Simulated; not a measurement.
# Rb: which structure is lowest

Aim: relax 2 candidate structures of Rb by the same steps and rank them by energy.

Program: an electronic-structure code. Level of theory: DFT PBEsol, scalar-relativistic, plane waves, PAW. These are calculated values, not measurements.

## (1) The structure to begin with

The structure is hexagonal, space group P6_3/mmc (No. 194). Conventional cell: a = 5.089 Å, b = 5.089 Å, c = 16.884 Å, α = 90.00°, β = 90.00°, γ = 120.00°.

As a file:

```cif
data_structure
_symmetry_space_group_name_H-M 'P6_3/mmc'
_symmetry_Int_Tables_number 194
_cell_length_a 5.0888
_cell_length_b 5.0888
_cell_length_c 16.8837
_cell_angle_alpha 90.000
_cell_angle_beta 90.000
_cell_angle_gamma 120.000
_cell_volume 378.64
loop_
_atom_site_label
_atom_site_type_symbol
_atom_site_symmetry_multiplicity
_atom_site_Wyckoff_symbol
_atom_site_fract_x
_atom_site_fract_y
_atom_site_fract_z
_atom_site_occupancy
Rb1 Rb 2 a 0.00000 0.00000 0.00000 1
Rb2 Rb 2 d 0.33333 0.66667 0.75000 1
```

This is candidate A: structure listed in a database for this formula (P6_3/mmc, No. 194).

## (2) Probe: one point at the start (candidate A)

Contents of input.yaml:

```yaml
crystal:
  lattice:
    - [5.0887797778, 0.0, 0.0]
    - [-2.5443898889, 4.4070125619, 0.0]
    - [0.0, 0.0, 16.88372588]
  atoms:
    - { symbol: Rb, position: [0.0, 0.0, 0.0] }
    - { symbol: Rb, position: [0.33333333, 0.66666667, 0.75] }
    - { symbol: Rb, position: [0.0, 0.0, 0.5] }
    - { symbol: Rb, position: [0.66666667, 0.33333333, 0.25] }
basis:
  ecutwfc: 420
kpoints:
  mp_grid: { grid: [6, 6, 1] }
hamiltonian:
  xc: pbesol
scf:
  occupations: { method: gaussian, width: 0.1 }
  lower_state_search: "off"
output:
  forces: true
  stress: true
  eigenvalues: true
```

The log of the run, cut to the lines that bear on the results:

```text
[...]
SCF converged after 6 iterations
Free energy (F): -12868.014231 eV
[...]
E sigma→0 (E₀):  -12868.008796 eV
Entropy (-TS):   -0.010869 eV (-2.717 meV/atom)
Fermi energy:    1.827059 eV
[...]
--- Forces (eV/Å), atoms counted from 1 ---
  atom   1  Rb    -0.00000000     0.00000000     0.00000000
  atom   2  Rb     0.00000000     0.00000000    -0.00000000
  atom   3  Rb    -0.00000000     0.00000000     0.00000000
  atom   4  Rb     0.00000000    -0.00000000     0.00000000
[...]
--- Stress (GPa, compression-positive) ---
       -0.132483      -0.000000       0.000000
       -0.000000      -0.132483      -0.000000
        0.000000      -0.000000      -0.440423
  P = ⅓ Tr σ = -0.2351 GPa (-2.351 kbar)
--- Band table (eV; the first three rows and the last of 7) ---
  k-point 0: bands = ["-27.1556", "-27.1549", "-27.1527", "-27.1520", "-11.2830", "-11.2457", "-11.2419", "-11.2149", "-11.2149", "-11.2102", "-11.2102", "-11.2090", "-11.2090", "-11.2043", "-11.2043", "-11.2037", "-0.2055", "0.4281", "0.4298", "1.8123", "2.3096", "3.9438"]
[...]
```

Wall time 1.2 s (1 thread of an x86-64 CPU, shared host); peak memory 0.49 GiB.

Read-out: pressure -0.2 GPa, largest force 0.00 eV/Å, gap on this mesh none (metal). By this gap the next run takes a mesh of 12×12×4.

## (3) The relaxation (candidate A)

Edit input.yaml of step 2 so:

```diff
@@ -13,3 +13,3 @@
 kpoints:
-  mp_grid: { grid: [6, 6, 1] }
+  mp_grid: { grid: [12, 12, 4] }
 hamiltonian:
@@ -18,3 +18,2 @@
   occupations: { method: gaussian, width: 0.1 }
-  lower_state_search: "off"
 output:
@@ -23 +22,6 @@
   eigenvalues: true
+relax:
+  adjacent_minimum: "off"
+  f_tol: 0.01
+  max_steps: 80
+  cell: { stress_tol: 0.05 }
```

The log of the run:

```text
Warning: RAYON_NUM_THREADS=1 ignored (pool sized by the plan → 1); use --threads N
Engine: dft, x86_64-unknown-linux-gnu
Pseudopotentials: kind: paw
Pseudopotential: Rb, paw, valence charge 9, recommended cutoff 420 eV (normal), Rb.paw
Functional definition: PBEsol
  exchange = pbesol_x
  correlation = pbesol_c
Crystal: 4 atoms, lattice volume = 378.640 Å³
Basis set: ecut = 420 eV, 7395 PW (Γ), exchange–correlation on 72×72×240 points (8 copies of the dense FFT grid, shifted against one another)
Bands: 22, of which v1, the nominal top of the filled ones, is band 18 counted from 1 (17 counted from 0)
Symmetry: 24 space group operations
Space group: P63/mmc (ITA 194), of the structure as read, at distance tolerance 7.2e-5 Å
k-points: 57 of 576
Non-local potential: Rb, projectors of the file, l = 0: 3, l = 1: 2, l = 2: 2
PAW form: soft (Blöchl's): semilocal exchange-correlation on the pseudo side does not see the compensation charge
PAW frozen core: Rb, regenerated for the run's functional, and the local potential with it (the file was generated under x = pbe(κ = 0.804, μ = 0.2195149727645171), c = pbe(β = 0.06672455060314922))
PAW one-centre angular grid: Rb, 110 points (default); XC on 64 Gauss nodes
Initial density: superposition of atomic densities (neutral atoms: chi_scale 0, normalization atom), corrected by the library's trained network
Initial wavefunctions: pseudopotential atomic-orbital guess
Functional: x = pbesol(κ = 0.804, μ = 0.12345679012345678), c = pbesol(β = 0.046)
SCF iter   1: F=—  HF=-12867.958355 eV  |F-HF|=—  |Δ(HF+E_count)|=         —  Δρ=6.35e-4  dr2=7.37e-4  ethr=1.77e-3  ⟨swp⟩=7.6  Hψ=5943  notcnv=0
preconditioner: auto → Kerker (q_TF=auto, 1.843 Å⁻¹)  [metal: Δε(μ)=0.065 eV  Ē_g=1.624 eV  σ=0.100 eV  W_gap=0.34  n_scr=50 (ndim 8)  ℏωp=3.8 eV  f_vac=0.000  D(μ)=3.34/eV (n_scr^D=6)]
SCF iter   2: F=—  HF=-12867.958798 eV  |F-HF|=—  |Δ(HF+E_count)|=   4.43e-4  Δρ=2.64e-4  dr2=2.30e-4  ethr=2.05e-6  ⟨swp⟩=3.3  Hψ=3333  notcnv=0
SCF iter   3: F=—  HF=-12867.958876 eV  |F-HF|=—  |Δ(HF+E_count)|=   7.77e-5  Δρ=7.81e-5  dr2=5.57e-5  ethr=6.39e-7  ⟨swp⟩=2.9  Hψ=2295  notcnv=0
SCF iter   4: F=—  HF=-12867.958803 eV  |F-HF|=—  |Δ(HF+E_count)|=   7.31e-5  Δρ=3.27e-5  dr2=1.65e-5  ethr=1.55e-7  ⟨swp⟩=1.5  Hψ=1291  notcnv=0
SCF iter   5: F=—  HF=-12867.958803 eV  |F-HF|=—  |Δ(HF+E_count)|=   4.39e-7  Δρ=1.14e-5  dr2=8.10e-7  ethr=4.59e-8  ⟨swp⟩=1.8  Hψ=1354  notcnv=0
SCF iter   6: F=-12867.958804 eV  HF=-12867.958804 eV  |F-HF|=7.61e-9  |Δ(HF+E_count)|=   3.82e-7  Δρ=2.97e-6  dr2=9.04e-8  ethr=2.78e-10  ⟨swp⟩=5.9  Hψ=6812  notcnv=0
SCF 1 converged in 6 iterations: F = -12867.958804 eV  dr2 = 9.04e-8
relax step   1: F+E_penalty+E_count = -12867.95880351 eV  Δ(F+E_penalty+E_count) = +0.000e0 eV  max|allowed force component| = 8.674e-19 eV/Å  Δτ_max = 0.0000 Å  P = -0.221 GPa  Ω = 378.640 Å³  (6 SCF iters, dr2 threshold 1.00e-7 eV, accepted)
Crystal: 4 atoms, lattice volume = 375.387 Å³
Basis set: ecut = 420 eV, 7371 PW (Γ), exchange–correlation on 72×72×240 points (8 copies of the dense FFT grid, shifted against one another)
Initial density: handed on by an earlier stage of this run
Initial wavefunctions: those handed on with the density
iter 1 solved again at ethr=1.55e-7 eV; its pass at ethr=3.10e-3 eV (dr2=5.59e-5 eV) is discarded
SCF iter   1: F=—  HF=-12867.963303 eV  |F-HF|=—  |Δ(HF+E_count)|=         —  Δρ=2.33e-5  dr2=4.90e-6  ethr=1.55e-7  ⟨swp⟩=3.0  Hψ=7919  notcnv=0
preconditioner: auto → Kerker (q_TF=auto, 1.846 Å⁻¹)  [metal: Δε(μ)=0.069 eV  Ē_g=1.630 eV  σ=0.100 eV  W_gap=0.36  n_scr=50 (ndim 8)  ℏωp=3.8 eV  f_vac=0.000  D(μ)=3.31/eV (n_scr^D=6)]
SCF iter   2: F=—  HF=-12867.963301 eV  |F-HF|=—  |Δ(HF+E_count)|=   2.50e-6  Δρ=1.42e-5  dr2=2.13e-6  ethr=1.36e-8  ⟨swp⟩=2.0  Hψ=2037  notcnv=0
SCF iter   3: F=—  HF=-12867.963299 eV  |F-HF|=—  |Δ(HF+E_count)|=   1.39e-6  Δρ=4.58e-6  dr2=2.56e-7  ethr=5.91e-9  ⟨swp⟩=2.0  Hψ=2067  notcnv=0
SCF iter   4: F=-12867.963299 eV  HF=-12867.963299 eV  |F-HF|=5.52e-9  |Δ(HF+E_count)|=   3.92e-8  Δρ=1.57e-6  dr2=1.58e-8  ethr=5.21e-10  ⟨swp⟩=5.1  Hψ=5097  notcnv=0
SCF 2 converged in 4 iterations: F = -12867.963299 eV  dr2 = 1.58e-8
relax step   2: F+E_penalty+E_count = -12867.96329918 eV  Δ(F+E_penalty+E_count) = -4.496e-3 eV  max|allowed force component| = 1.388e-17 eV/Å  Δτ_max = 0.0000 Å  P = -0.203 GPa  Ω = 375.387 Å³  energy of the carried Pulay correction = +4.560e-6 eV  (4 SCF iters, dr2 threshold 1.88e-7 eV, accepted)
Crystal: 4 atoms, lattice volume = 341.713 Å³
Basis set: ecut = 420 eV, 6695 PW (Γ), exchange–correlation on 72×72×240 points (8 copies of the dense FFT grid, shifted against one another)
iter 1 solved again at ethr=1.88e-6 eV; its pass at ethr=3.10e-3 eV (dr2=6.76e-4 eV) is discarded
SCF iter   1: F=—  HF=-12867.984174 eV  |F-HF|=—  |Δ(HF+E_count)|=         —  Δρ=2.74e-4  dr2=6.23e-4  ethr=1.88e-6  ⟨swp⟩=3.7  Hψ=9812  notcnv=0
preconditioner: auto → Kerker (q_TF=auto, 1.875 Å⁻¹)  [metal: Δε(μ)=0.037 eV  Ē_g=1.691 eV  σ=0.100 eV  W_gap=0.21  n_scr=38 (ndim 8)  ℏωp=4.0 eV  f_vac=0.000  D(μ)=3.11/eV (n_scr^D=6)]
SCF iter   2: F=—  HF=-12867.983955 eV  |F-HF|=—  |Δ(HF+E_count)|=   2.19e-4  Δρ=1.75e-4  dr2=2.89e-4  ethr=1.73e-6  ⟨swp⟩=1.0  Hψ=1254  notcnv=0
SCF iter   3: F=—  HF=-12867.983807 eV  |F-HF|=—  |Δ(HF+E_count)|=   1.48e-4  Δρ=5.75e-5  dr2=2.00e-5  ethr=8.02e-7  ⟨swp⟩=2.4  Hψ=2073  notcnv=0
SCF iter   4: F=—  HF=-12867.983729 eV  |F-HF|=—  |Δ(HF+E_count)|=   7.80e-5  Δρ=1.33e-5  dr2=7.85e-7  ethr=5.57e-8  ⟨swp⟩=2.0  Hψ=2244  notcnv=0
SCF iter   5: F=-12867.983730 eV  HF=-12867.983730 eV  |F-HF|=1.69e-8  |Δ(HF+E_count)|=   5.55e-7  Δρ=3.44e-6  dr2=8.40e-8  ethr=4.46e-10  ⟨swp⟩=7.4  Hψ=6092  notcnv=0
SCF 3 converged in 5 iterations: F = -12867.983730 eV  dr2 = 8.40e-8
relax step   3: F+E_penalty+E_count = -12867.98372988 eV  Δ(F+E_penalty+E_count) = -2.043e-2 eV  max|allowed force component| = 1.879e-17 eV/Å  Δτ_max = 0.0000 Å  P = +0.040 GPa  Ω = 341.713 Å³  energy of the carried Pulay correction = +5.420e-5 eV  (5 SCF iters, dr2 threshold 1.61e-7 eV, accepted)
Crystal: 4 atoms, lattice volume = 346.512 Å³
Basis set: ecut = 420 eV, 6805 PW (Γ), exchange–correlation on 72×72×240 points (8 copies of the dense FFT grid, shifted against one another)
iter 1 solved again at ethr=3.94e-7 eV; its pass at ethr=3.10e-3 eV (dr2=1.42e-4 eV) is discarded
SCF iter   1: F=—  HF=-12867.984334 eV  |F-HF|=—  |Δ(HF+E_count)|=         —  Δρ=4.72e-5  dr2=1.89e-5  ethr=3.94e-7  ⟨swp⟩=3.0  Hψ=7940  notcnv=0
preconditioner: auto → Kerker (q_TF=auto, 1.871 Å⁻¹)  [metal: Δε(μ)=0.041 eV  Ē_g=1.682 eV  σ=0.100 eV  W_gap=0.23  n_scr=50 (ndim 8)  ℏωp=4.0 eV  f_vac=0.000  D(μ)=3.13/eV (n_scr^D=6)]
SCF iter   2: F=—  HF=-12867.984320 eV  |F-HF|=—  |Δ(HF+E_count)|=   1.40e-5  Δρ=2.97e-5  dr2=8.31e-6  ethr=5.25e-8  ⟨swp⟩=1.7  Hψ=1726  notcnv=0
SCF iter   3: F=—  HF=-12867.984304 eV  |F-HF|=—  |Δ(HF+E_count)|=   1.62e-5  Δρ=8.95e-6  dr2=6.85e-7  ethr=2.31e-8  ⟨swp⟩=2.7  Hψ=2314  notcnv=0
SCF iter   4: F=—  HF=-12867.984241 eV  |F-HF|=—  |Δ(HF+E_count)|=   6.36e-5  Δρ=2.73e-6  dr2=3.63e-8  ethr=1.90e-9  ⟨swp⟩=2.1  Hψ=2058  notcnv=0
SCF iter   5: F=—  HF=-12867.984241 eV  |F-HF|=—  |Δ(HF+E_count)|=   2.59e-8  Δρ=5.63e-7  dr2=1.81e-9  ethr=1.01e-10  ⟨swp⟩=2.8  Hψ=2321  notcnv=0
SCF iter   6: F=—  HF=-12867.984241 eV  |F-HF|=—  |Δ(HF+E_count)|=   1.40e-9  Δρ=1.55e-7  dr2=2.10e-10  ethr=5.03e-12  ⟨swp⟩=2.4  Hψ=1849  notcnv=0
SCF iter   7: F=-12867.984241 eV  HF=-12867.984241 eV  |F-HF|=1.82e-12  |Δ(HF+E_count)|=  9.28e-11  Δρ=4.95e-8  dr2=1.50e-11  ethr=1.00e-12  ⟨swp⟩=4.8  Hψ=4696  notcnv=0
SCF 4 converged in 7 iterations: F = -12867.984241 eV  dr2 = 1.50e-11
relax step   4: F+E_penalty+E_count = -12867.98424062 eV  Δ(F+E_penalty+E_count) = -5.107e-4 eV  max|allowed force component| = 1.735e-18 eV/Å  Δτ_max = 0.0000 Å  P = -0.002 GPa  Ω = 346.512 Å³  energy of the carried Pulay correction = +4.684e-5 eV  (7 SCF iters, accepted)
Initial wavefunctions: pseudopotential atomic-orbital guess (no wavefunctions were taken with the density)
iter 1 solved again at ethr=6.01e-7 eV; its pass at ethr=3.10e-3 eV (dr2=2.16e-4 eV) is discarded
SCF iter   1: F=—  HF=-12867.984290 eV  |F-HF|=—  |Δ(HF+E_count)|=         —  Δρ=9.47e-6  dr2=3.48e-8  ethr=6.01e-7  ⟨swp⟩=3.6  Hψ=9778  notcnv=0
eigensolver tolerance schedule: the retry pair's looser diagonalisation over-reported the residual by 6217.97 of it (diagonalisation noise at an unbounded share of the residual, at the tolerance the schedule requests for it); recorded, not acted on — ethr = c·dr2/N_el stays at c = 1.0e-1
SCF iter   2: F=—  HF=-12867.984215 eV  |F-HF|=—  |Δ(HF+E_count)|=   7.54e-5  Δρ=4.99e-6  dr2=1.09e-8  ethr=9.66e-11  ⟨swp⟩=3.3  Hψ=3271  notcnv=0
SCF iter   3: F=—  HF=-12867.984215 eV  |F-HF|=—  |Δ(HF+E_count)|=   2.32e-8  Δρ=5.99e-7  dr2=4.77e-10  ethr=3.04e-11  ⟨swp⟩=2.0  Hψ=2285  notcnv=0
SCF iter   4: F=—  HF=-12867.984215 eV  |F-HF|=—  |Δ(HF+E_count)|=  5.46e-12  Δρ=2.88e-7  dr2=1.16e-10  ethr=1.33e-12  ⟨swp⟩=1.0  Hψ=1255  notcnv=0
SCF iter   5: F=-12867.984215 eV  HF=-12867.984215 eV  |F-HF|=3.64e-12  |Δ(HF+E_count)|=    0.00e0  Δρ=2.32e-8  dr2=2.26e-12  ethr=1.00e-12  ⟨swp⟩=5.6  Hψ=5116  notcnv=0
SCF 5 converged in 5 iterations: F = -12867.984215 eV  dr2 = 2.26e-12
relax step   5: F+E_penalty+E_count = -12867.98421468 eV  Δ(F+E_penalty+E_count) = +2.594e-5 eV  max|allowed force component| = 4.626e-18 eV/Å  Δτ_max = 0.0000 Å  P = -0.002 GPa  Ω = 346.512 Å³  stress off target by 1.63e-2 GPa  SCF on the basis re-selected at this cell (its energy is not comparable with the rows above)  (5 SCF iters)
basis re-selected at this cell: Δ(F+E_penalty+E_count) = +2.594e-5 eV, ΔP = -0.000 GPa vs the last step (what re-selecting the basis moved, of the pressure what is left beyond the Pulay correction that the steps carried, after the strain that the cell walked since its last selection, with what the two solves' SCF thresholds leave and, on support functions, any second-order correction that the steps lacked; it is no measure of the basis error at this ecutwfc). This SCF's stress stands 1.63e-2 GPa from its target on what of the cell is left free (relax.cell.stress_tol is 5.00e-2 GPa) and its largest allowed force component is 4.63e-18 eV/Å (relax.f_tol is 1.00e-2 eV/Å): within both
SCF converged after 5 iterations
Free energy (F): -12867.984215 eV
Harris-Foulkes:  -12867.984215 eV  (|F-HF|=3.64e-12)
Internal energy: -12867.968547 eV  (E = F + TS)
E sigma→0 (E₀):  -12867.976381 eV
Entropy (-TS):   -0.015668 eV (-3.917 meV/atom)
Fermi energy:    2.075420 eV
--- Per-component energies (eV) ---
  E_band       = -468.454458
  E_kinetic    = 763.501680
  E_local      = -2800.582146  (includes V_loc(G=0)·N_el)
  E_nonlocal   = 700.691780
  E_hartree    = 778.834201
  E_xc         = -511.094019
  E_vxc        = -537.191783  (∫ρ·V_xc dr)
  E_paw        = -10277.124353  (= ΣΔE_a)
  E_vpaw       = -152.542397  (= ΣTr[D̂ρ^β])
  E_aug_tail   = -0.000005  (compensation charges beyond the density's cutoff)
  E_ewald      = -1522.690369
  E_core_change = 0.494683  (= ΣΔE_core)
  E_smearing   = -0.015668  (= −TS)
  E_closure    = -0.000000  (closes the sum)
  Σ components = -12867.984215   (vs F -12867.984215, Δ=0.00e0)
--- Forces (eV/Å), atoms counted from 1 ---
  atom   1  Rb     0.00000000     0.00000000     0.00000000
  atom   2  Rb    -0.00000000     0.00000000    -0.00000000
  atom   3  Rb    -0.00000000     0.00000000     0.00000000
  atom   4  Rb     0.00000000    -0.00000000     0.00000000
  max |Σ_I F_I| component: 5.78e-19 eV/Å
--- Stress (GPa, compression-positive) ---
        0.005051      -0.000000      -0.000000
       -0.000000       0.005051      -0.000000
       -0.000000      -0.000000      -0.016317
  P = ⅓ Tr σ = -0.0021 GPa (-0.021 kbar)
--- Band table (eV; the first three rows and the last of 57) ---
  k-point 0: bands = ["-26.7402", "-26.7381", "-26.7374", "-26.7353", "-10.8944", "-10.8389", "-10.8377", "-10.7967", "-10.7967", "-10.7891", "-10.7891", "-10.7887", "-10.7887", "-10.7811", "-10.7811", "-10.7806", "0.0396", "0.7402", "0.7407", "2.2071", "2.7758", "4.4160"]
  k-point 1: bands = ["-26.7400", "-26.7387", "-26.7368", "-26.7355", "-10.8902", "-10.8600", "-10.8164", "-10.7961", "-10.7961", "-10.7919", "-10.7919", "-10.7859", "-10.7859", "-10.7851", "-10.7817", "-10.7817", "0.0856", "0.4429", "1.1021", "1.9338", "3.0555", "3.9641"]
  k-point 2: bands = ["-26.7395", "-26.7395", "-26.7360", "-26.7360", "-10.8782", "-10.8782", "-10.7977", "-10.7977", "-10.7944", "-10.7944", "-10.7944", "-10.7944", "-10.7834", "-10.7834", "-10.7834", "-10.7834", "0.2217", "0.2217", "1.5107", "1.5107", "3.5023", "3.5023"]
  k-point 56: bands = ["-26.7345", "-26.7345", "-26.7338", "-26.7338", "-10.8679", "-10.8679", "-10.8625", "-10.8625", "-10.8485", "-10.8485", "-10.8440", "-10.8440", "-10.8100", "-10.8100", "-10.8097", "-10.8097", "2.9317", "2.9317", "2.9519", "2.9519", "2.9736", "2.9736"]
--- Relaxed structure (4 steps of the walk, 4 accepted, 1 SCFs on fresh bases) ---
  F+E_penalty+E_count = -12867.98421468 eV   max|allowed force component| = 4.626e-18 eV/Å   (the final SCF, on the basis selected at the relaxed cell)
  cell:  # Å, volume = 346.5115 Å³
    - [4.969474192402507, 0.0, 6.010130728473051e-18]
    - [-2.4847370962012536, 4.303690894071728, -3.0050653642365303e-18]
    - [1.9940615265861348e-17, -1.4383017554906346e-32, 16.201907421898056]
  atoms:
    - { symbol: Rb, position: [-6.205129210988357e-34, -2.480969735155412e-35, -1.9234492925039754e-36] }
    - { symbol: Rb, position: [0.33333333333333337, 0.6666666666666667, 0.75] }
    - { symbol: Rb, position: [-3.851859888774472e-34, -5.030223041003193e-35, 0.5] }
    - { symbol: Rb, position: [0.6666666666666667, 0.33333333333333337, 0.25] }
```

It took 38 s on 1 thread of an x86-64 CPU, shared host; peak memory 0.76 GiB.

Relaxation path:

```csv
step,E - E(step 1) (eV/cell),largest force component (eV/Å),pressure (GPa),volume (Å³)
1,0.0000,0.0000,-0.22,378.64
2,-0.0045,0.0000,-0.20,375.39
3,-0.0249,0.0000,0.04,341.71
4,-0.0254,0.0000,0.00,346.51
5,-0.0254,0.0000,0.00,346.51
```

Step 1 is the start. Step 5 repeats the geometry before it on a plane-wave basis chosen anew for that cell, so its energy need not be comparable with the rows above.

|  | before | after | change |
| --- | --- | --- | --- |
| a (Å) | 5.089 | 4.969 | -2.3 % |
| b (Å) | 5.089 | 4.969 | -2.3 % |
| c (Å) | 16.884 | 16.202 | -4.0 % |
| volume (Å³/atom) | 94.66 | 86.63 | -8.5 % |
| shortest distance (Å) | 5.089 | 4.964 | -2.5 % |
| space group (0.01 Å) | P6_3/mmc | P6_3/mmc | same |

Forces and stress were held to the start's 24 operations: a distortion of lower symmetry was not tested.

## (4) Second relaxation (candidate A)

Contents of input.yaml:

```yaml
crystal:
  lattice:
    - [4.9694741924, 0.0, 0.0]
    - [-2.4847370962, 4.3036908941, 0.0]
    - [0.0, 0.0, 16.2019074219]
  atoms:
    - { symbol: Rb, position: [0.0, 0.0, 0.0] }
    - { symbol: Rb, position: [0.3333333333, 0.6666666667, 0.75] }
    - { symbol: Rb, position: [0.0, 0.0, 0.5] }
    - { symbol: Rb, position: [0.6666666667, 0.3333333333, 0.25] }
basis:
  ecutwfc: 420
kpoints:
  mp_grid: { grid: [12, 12, 4] }
hamiltonian:
  xc: pbesol
scf:
  occupations: { method: gaussian, width: 0.1 }
output:
  forces: true
  stress: true
  eigenvalues: true
relax:
  adjacent_minimum: "off"
  f_tol: 0.01
  max_steps: 80
  cell: { stress_tol: 0.05 }
```

The log of the run, cut to the lines that bear on the results:

```text
Warning: RAYON_NUM_THREADS=1 ignored (pool sized by the plan → 1); use --threads N
[...]
[... 3 set-up lines as earlier in the session ...]
[...]
Crystal: 4 atoms, lattice volume = 346.512 Å³
Basis set: ecut = 420 eV, 6805 PW (Γ), exchange–correlation on 72×72×240 points (8 copies of the dense FFT grid, shifted against one another)
Bands: 22, of which v1, the nominal top of the filled ones, is band 18 counted from 1 (17 counted from 0)
[... 1 set-up line as earlier in the session ...]
Space group: P63/mmc (ITA 194), of the structure as read, at distance tolerance 7.0e-5 Å
k-points: 57 of 576
[...]
SCF iter   1: F=—  HF=-12867.983866 eV  |F-HF|=—  |Δ(HF+E_count)|=         —  Δρ=6.19e-4  dr2=5.21e-4  ethr=1.77e-3  ⟨swp⟩=7.4  Hψ=5918  notcnv=0
[...]
  atom   4  Rb     0.00000000     0.00000000     0.00000000
[...]
--- Stress (GPa, compression-positive) ---
        0.005051      -0.000000       0.000000
        0.000000       0.005051       0.000000
        0.000000       0.000000      -0.016317
  P = ⅓ Tr σ = -0.0021 GPa (-0.021 kbar)
--- Band table (eV; the first three rows and the last of 57) ---
[... band rows left out ...]
[...]
--- Relaxed structure (1 steps of the walk, 1 accepted, 1 SCFs on fresh bases) ---
  F+E_penalty+E_count = -12867.98421468 eV   max|allowed force component| = 1.578e-30 eV/Å   (the final SCF, on the basis selected at the relaxed cell)
  cell:  # Å, volume = 346.5115 Å³
    - [4.969474192417576, 0.0, 0.0]
    - [-2.484737096208788, 4.303690894084778, 0.0]
    - [0.0, 0.0, 16.2019074219]
  atoms:
    - { symbol: Rb, position: [0.0, 0.0, 0.0] }
    - { symbol: Rb, position: [0.33333333333333326, 0.6666666666666666, 0.7499999999999999] }
    - { symbol: Rb, position: [0.0, 0.0, 0.49999999999999994] }
    - { symbol: Rb, position: [0.6666666666666667, 0.33333333333333326, 0.24999999999999997] }
```

It took 15 s on 1 thread of an x86-64 CPU, shared host; peak memory 0.72 GiB.

The steps of the relaxation:

```csv
step,energy from step 1 (eV/cell),largest force component (eV/Å),pressure (GPa),volume (Å³)
1,0.0000,0.0000,0.00,346.51
2,0.0000,0.0000,0.00,346.51
```

Step 1 is the start. Step 2 repeats the geometry before it on a plane-wave basis chosen anew for that cell, so its energy need not be comparable with the rows above.

|  | before | after | change |
| --- | --- | --- | --- |
| a (Å) | 4.969 | 4.969 | 0.0 % |
| b (Å) | 4.969 | 4.969 | 0.0 % |
| c (Å) | 16.202 | 16.202 | 0.0 % |
| volume (Å³/atom) | 86.63 | 86.63 | 0.0 % |
| shortest distance (Å) | 4.964 | 4.964 | 0.0 % |
| space group (0.01 Å) | P6_3/mmc | P6_3/mmc | same |

The run keeps the 24 symmetry operations of the start, so it could not have lowered the symmetry.

## (5) Candidate B: structure reported for this formula (Im-3m, No. 229)

It takes space group Im-3m (No. 229, cubic). The conventional cell has a = 5.612 Å, b = 5.612 Å, c = 5.612 Å, α = 90.00°, β = 90.00°, γ = 90.00°.

```cif
data_structure
_symmetry_space_group_name_H-M 'Im-3m'
_symmetry_Int_Tables_number 229
_cell_length_a 5.6120
_cell_length_b 5.6120
_cell_length_c 5.6120
_cell_angle_alpha 90.000
_cell_angle_beta 90.000
_cell_angle_gamma 90.000
_cell_volume 176.75
loop_
_atom_site_label
_atom_site_type_symbol
_atom_site_symmetry_multiplicity
_atom_site_Wyckoff_symbol
_atom_site_fract_x
_atom_site_fract_y
_atom_site_fract_z
_atom_site_occupancy
Rb1 Rb 2 a 0.00000 0.00000 0.00000 1
```

(Part 1 of 2 ends here.)
